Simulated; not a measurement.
# CH4FO3V: single points with varied inputs

Aim: run CH4FO3V under a spread of inputs, and see what each costs and gives.

The runs use an electronic-structure code, Gaussian basis; the settings change from run to run.

### 1 The molecule

An earlier PBE0-D4 in a triple-zeta def2 set relaxation fixed the geometry.

SMILES `C[O][V](=[O])([OH])[F]`, 10 atoms, charge 0, spin multiplicity 1.

Atoms are counted from 1 here; the program's logs count them from 0.

Bond lengths: C1–O2 1.404 Å, C1–H7 1.093 Å, C1–H8 1.094 Å, C1–H9 1.093 Å, O2–V3 1.731 Å, V3–O4 1.555 Å, V3–O5 1.760 Å, V3–F6 1.739 Å, O5–H10 0.961 Å. Angles: O2–C1–H7 109.0°, O2–C1–H8 111.0°, O2–C1–H9 109.0°, H7–C1–H8 109.5°, H7–C1–H9 109.0°, H8–C1–H9 109.4°, C1–O2–V3 135.0°, O2–V3–O4 107.6°, O2–V3–O5 109.7°, O2–V3–F6 109.9°, O4–V3–O5 109.3°, O4–V3–F6 109.7°, O5–V3–F6 110.6°, V3–O5–H10 121.5°.

### 2 B97/6-31G

Options: coordinates scaled by 1.12, a grid of angular degree 23, finite nuclei.

File in.yaml:

```yaml
crystal:
  periodic: [false, false, false]
  atoms:
    - {symbol: C, position_ang: [-0.270609, -0.875462, -1.765041]}
    - {symbol: O, position_ang: [0.183276, -0.866047, -0.259495]}
    - {symbol: V, position_ang: [-0.092776, 0.319814, 1.249161]}
    - {symbol: O, position_ang: [-1.022476, 1.680876, 0.685513]}
    - {symbol: O, position_ang: [1.647607, 0.953393, 1.923628]}
    - {symbol: F, position_ang: [-1.072423, -0.609503, 2.652240]}
    - {symbol: H, position_ang: [0.722555, -0.898531, -2.480604]}
    - {symbol: H, position_ang: [-0.940020, 0.116597, -2.027274]}
    - {symbol: H, position_ang: [-0.935726, -1.881641, -1.974398]}
    - {symbol: H, position_ang: [1.873663, 2.003272, 1.999520]}
basis:
  gaussian: {orbitals: 6-31G, final_grid: {core_spheres: 8, valence_spheres: 7, degree: 23}, nuclear_model: gaussian}
hamiltonian: {xc: {name: B97}}
output: {forces: true}
```

Started as:

```sh
$ dft run in.yaml --threads 2 --pin off --events-out ev --progress --plain --max-ram 32768MiB --backend cpu
```

Output, shortened:

```text
Functional definition: B97
  name "B97"
  cite "Becke, J. Chem. Phys. 107, 8554 (1997) doi:10.1063/1.475007"
[...]
      + integral(e_c_pw_opposite_spin*poly(b97_u_opposite, cos0, cos1, cos2))
955 factors; integrals over basis functions are off by at most 3.6e-4 eV
[...]
mean field -35639.12078261 eV, -1309.7135316971 hartree, gradient 2.8e-5 eV, S^2 0.000000; 0 other end points of the search recorded, 0 dependent functions left out
[...]
reference -35639.12083058 eV, -1309.7135334600 hartree; 33, 33 occupied and 49, 49 virtual orbitals, 955 factors
Total energy: -35639.12083058 eV, -1309.7135334600 hartree
Atom 0 at    -0.270609    -0.875462    -1.765041 Å, force    -0.310585     0.138853    -0.705289 eV/Å
Atom 1 at     0.183276    -0.866047    -0.259495 Å, force    -1.178329     1.995572     0.170372 eV/Å
Atom 2 at    -0.092776     0.319814     1.249161 Å, force    -1.333611     1.865624    -1.342761 eV/Å
Atom 3 at    -1.022476     1.680876     0.685513 Å, force     3.205851    -4.645407     1.958168 eV/Å
Atom 4 at     1.647607     0.953393     1.923628 Å, force    -2.336191     2.047870    -0.945383 eV/Å
Atom 5 at    -1.072423    -0.609503     2.652240 Å, force     1.761490     1.711825    -2.548455 eV/Å
Atom 6 at     0.722555    -0.898531    -2.480604 Å, force    -2.396672     0.067506     2.051915 eV/Å
Atom 7 at    -0.940020     0.116597    -2.027274 Å, force     1.707670    -2.441863     0.854854 eV/Å
Atom 8 at    -0.935726    -1.881641    -1.974398 Å, force     1.732227     2.513224     0.791825 eV/Å
Atom 9 at     1.873663     2.003272     1.999520 Å, force    -0.851850    -3.253204    -0.285246 eV/Å
Dipole moment:     0.221423     0.218795    -0.717875 e Å
```

Wall time 2.9 s (2 threads of AMD EPYC 7R13, shared host).

Largest force 5.974 eV/Å, dipole 3.76 D.

### 3 B2GP-PLYP/x2c-TZVPPall

Options: charge +1, multiplicity 2, atoms shaken by 0.03 Å.

File in.yaml:

```yaml
crystal:
  periodic: [false, false, false]
  atoms:
    - {symbol: C, position_ang: [-0.271081, -0.776419, -1.591285]}
    - {symbol: O, position_ang: [0.160561, -0.733511, -0.257984]}
    - {symbol: V, position_ang: [-0.083601, 0.301588, 1.117252]}
    - {symbol: O, position_ang: [-0.893061, 1.543234, 0.614899]}
    - {symbol: O, position_ang: [1.514555, 0.823641, 1.662952]}
    - {symbol: F, position_ang: [-0.898643, -0.617942, 2.410692]}
    - {symbol: H, position_ang: [0.578591, -0.768723, -2.215492]}
    - {symbol: H, position_ang: [-0.889822, 0.116746, -1.782015]}
    - {symbol: H, position_ang: [-0.848760, -1.671575, -1.706288]}
    - {symbol: H, position_ang: [1.623928, 1.839713, 1.723191]}
basis:
  gaussian: {orbitals: x2c-TZVPPall}
total_charge: 1
magnetization: {spin_polarized: true, initial_magnetization: 1}
hamiltonian: {xc: {name: B2GP-PLYP}}
```

Started as:

```sh
$ dft run in.yaml --threads 2 --pin off --events-out ev --progress --plain --max-ram 32768MiB --backend cuda --devices 0, --max-vram 18GiB
```

Output, shortened:

```text
Functional definition: B2GP-PLYP
  name "B2GP-PLYP"
  cite "Karton, Tarnopolsky, Lamère, Schatz & Martin, J. Phys. Chem. A 112, 12868 (2008) doi:10.1021/jp801805p"
  cite "Becke, Phys. Rev. A 38, 3098 (1988) doi:10.1103/PhysRevA.38.3098"
  cite "Lee, Yang & Parr, Phys. Rev. B 37, 785 (1988) doi:10.1103/PhysRevB.37.785"
[...]
1776 factors; integrals over basis functions are off by at most 1.4e-3 eV
[...]
mean field -35762.06285558 eV, -1314.2315695459 hartree, gradient 2.4e-6 eV, S^2 1.027965; 6 other end points of the search recorded, 0 dependent functions left out
10 core orbitals not correlated: weight in the atoms' cores, before any rotation towards them, 1.000 or more for the frozen orbitals, at most 0.000 for the correlated occupied ones
reference -35762.06298124 eV, -1314.2315741636 hartree; 23, 22 occupied and 242, 243 virtual orbitals, 1776 factors
second order -56.72310339 eV of doubles, -0.00000000 eV of singles
Total energy: -35782.48329846 eV, -1314.9820069801 hartree
Relativity: scalar
```

Run time: 12 s. Hardware: 1 × H100 (card shared with other runs) with 2 threads of AMD EPYC 7R13, shared host; peak host memory 1.3 GiB.

⟨S²⟩ 1.028. The spin excess of 0.28 shows a contaminated determinant.

### 4 wB97X/def2-SVP

Set apart from the defaults: atoms shaken by 0.15 Å, relativity set to none.

File in.yaml:

```yaml
crystal:
  periodic: [false, false, false]
  atoms:
    - {symbol: C, position_ang: [-0.329428, -0.690769, -1.629056]}
    - {symbol: O, position_ang: [0.145393, -0.703330, -0.006278]}
    - {symbol: V, position_ang: [-0.043804, 0.450463, 1.072750]}
    - {symbol: O, position_ang: [-0.991813, 1.427620, 0.698451]}
    - {symbol: O, position_ang: [1.147098, 0.989885, 1.754681]}
    - {symbol: F, position_ang: [-1.047869, -0.409682, 2.332572]}
    - {symbol: H, position_ang: [0.485872, -0.550991, -2.103696]}
    - {symbol: H, position_ang: [-0.788559, 0.074375, -1.866101]}
    - {symbol: H, position_ang: [-0.945946, -1.676232, -2.021228]}
    - {symbol: H, position_ang: [1.581746, 1.752489, 1.791570]}
basis:
  gaussian: {orbitals: def2-SVP}
hamiltonian: {xc: {name: wB97X}, pseudopotentials: {relativity: none}}
```

Started as:

```sh
$ dft run in.yaml --threads 2 --pin off --events-out ev --progress --plain --max-ram 32768MiB --backend cpu
```

Output, shortened:

```text
Functional definition: wB97X
  name "wB97X"
  cite "Chai & Head-Gordon, J. Chem. Phys. 128, 084106 (2008) doi:10.1063/1.2834918"
  cite "Becke, J. Chem. Phys. 107, 8554 (1997) doi:10.1063/1.475007"
[...]
  # The coefficients of nought are those of the uniform gas.
[...]
      + exact_x_lr(omega)
[...]
      + integral(e_c_pw_opposite_spin*poly(b97_u_opposite, 1, cos1, cos2, cos3, cos4))
1213 factors; integrals over basis functions are off by at most 1.4e-3 eV
256 factors; integrals over basis functions are off by at most 6.2e-5 eV
[...]
mean field -35632.04993848 eV, -1309.4536829684 hartree, gradient 7.6e-5 eV, S^2 0.000000; 0 other end points of the search recorded, 0 dependent functions left out
reference -35632.04986240 eV, -1309.4536801722 hartree; 33, 33 occupied and 88, 88 virtual orbitals, 1213 factors
Total energy: -35632.04986240 eV, -1309.4536801722 hartree
```

Wall time 6.5 s (2 threads of AMD EPYC 7R13, shared host); peak memory 0.4 GiB.

### 5 wB97M-V/pcseg-2

Options: atoms shaken by 0.15 Å, high accuracy.

File in.yaml:

```yaml
crystal:
  periodic: [false, false, false]
  atoms:
    - {symbol: C, position_ang: [-0.123181, -0.936064, -1.381381]}
    - {symbol: O, position_ang: [0.260007, -0.917082, 0.073182]}
    - {symbol: V, position_ang: [0.096796, 0.142330, 1.063071]}
    - {symbol: O, position_ang: [-0.741255, 1.456889, 0.643056]}
    - {symbol: O, position_ang: [1.601216, 1.185653, 1.703786]}
    - {symbol: F, position_ang: [-0.800947, -0.686672, 2.569780]}
    - {symbol: H, position_ang: [0.789931, -0.618998, -2.034392]}
    - {symbol: H, position_ang: [-1.006011, -0.049429, -1.589118]}
    - {symbol: H, position_ang: [-1.009552, -1.925470, -1.744560]}
    - {symbol: H, position_ang: [1.437652, 1.653305, 1.941915]}
basis:
  gaussian: {orbitals: pcseg-2}
hamiltonian: {xc: {name: wB97M-V}}
accuracy: high
output: {forces: true}
```

Launched as before.

Output, shortened:

```text
Functional definition: wB97M-V
  name "wB97M-V"
  cite "Mardirossian & Head-Gordon, J. Chem. Phys. 144, 214110 (2016) doi:10.1063/1.4952647"
  cite "Becke, J. Chem. Phys. 107, 8554 (1997) doi:10.1063/1.475007"
  cite "Vydrov & Van Voorhis, J. Chem. Phys. 133, 244103 (2010) doi:10.1063/1.3521275"
  # Of w^i u^j: cxij and so on, Table III.
[...]
  gx(w, u) = 1 - cx + cx01*u + cx10*w
  gss(w, u) = css00 + css04*u^4 + css10*w + css20*w^2 + css43*w^4*u^3
  gos(w, u) = cos00 + cos10*w + (cos20 + cos21*u)*w^2 + (cos60 + cos61*u)*w^6
[...]
      + integral(e_c_pw_mod_opposite_spin*gos(b97_w_opposite, b97_u_opposite)) + vv10(b, c)
4851 factors; integrals over basis functions are off by at most 1.4e-8 eV
510 factors; integrals over basis functions are off by at most 2.2e-9 eV
[...]
Atom 0 at    -0.123181    -0.936064    -1.381381 Å, force    -4.406198     0.839754    -2.319882 eV/Å
Atom 1 at     0.260007    -0.917082     0.073182 Å, force     1.302486   -11.111373   -13.919869 eV/Å
Atom 2 at     0.096796     0.142330     1.063071 Å, force    -2.777822    15.120381    16.281342 eV/Å
Atom 3 at    -0.741255     1.456889     0.643056 Å, force     0.733936    -2.983251    -0.339905 eV/Å
Atom 4 at     1.601216     1.185653     1.703786 Å, force    33.093608  -101.399805   -51.057847 eV/Å
Atom 5 at    -0.800947    -0.686672     2.569780 Å, force     1.499028     1.262187    -2.558767 eV/Å
Atom 6 at     0.789931    -0.618998    -2.034392 Å, force    -1.699796    -1.384794     1.358056 eV/Å
Atom 7 at    -1.006011    -0.049429    -1.589118 Å, force     2.871577    -2.064464     1.087206 eV/Å
Atom 8 at    -1.009552    -1.925470    -1.744560 Å, force     3.853653     2.541437     1.468248 eV/Å
Atom 9 at     1.437652     1.653305     1.941915 Å, force   -34.470472    99.179928    50.001418 eV/Å
Dipole moment:    -0.022291    -0.436912    -1.250451 e Å
```

Run time: 2 min. Hardware: 2 threads of AMD EPYC 7R13, shared host; peak memory 2.8 GiB.

Largest force 118.254 eV/Å, dipole 6.36 D.

(Part 1 of 2 ends here.)
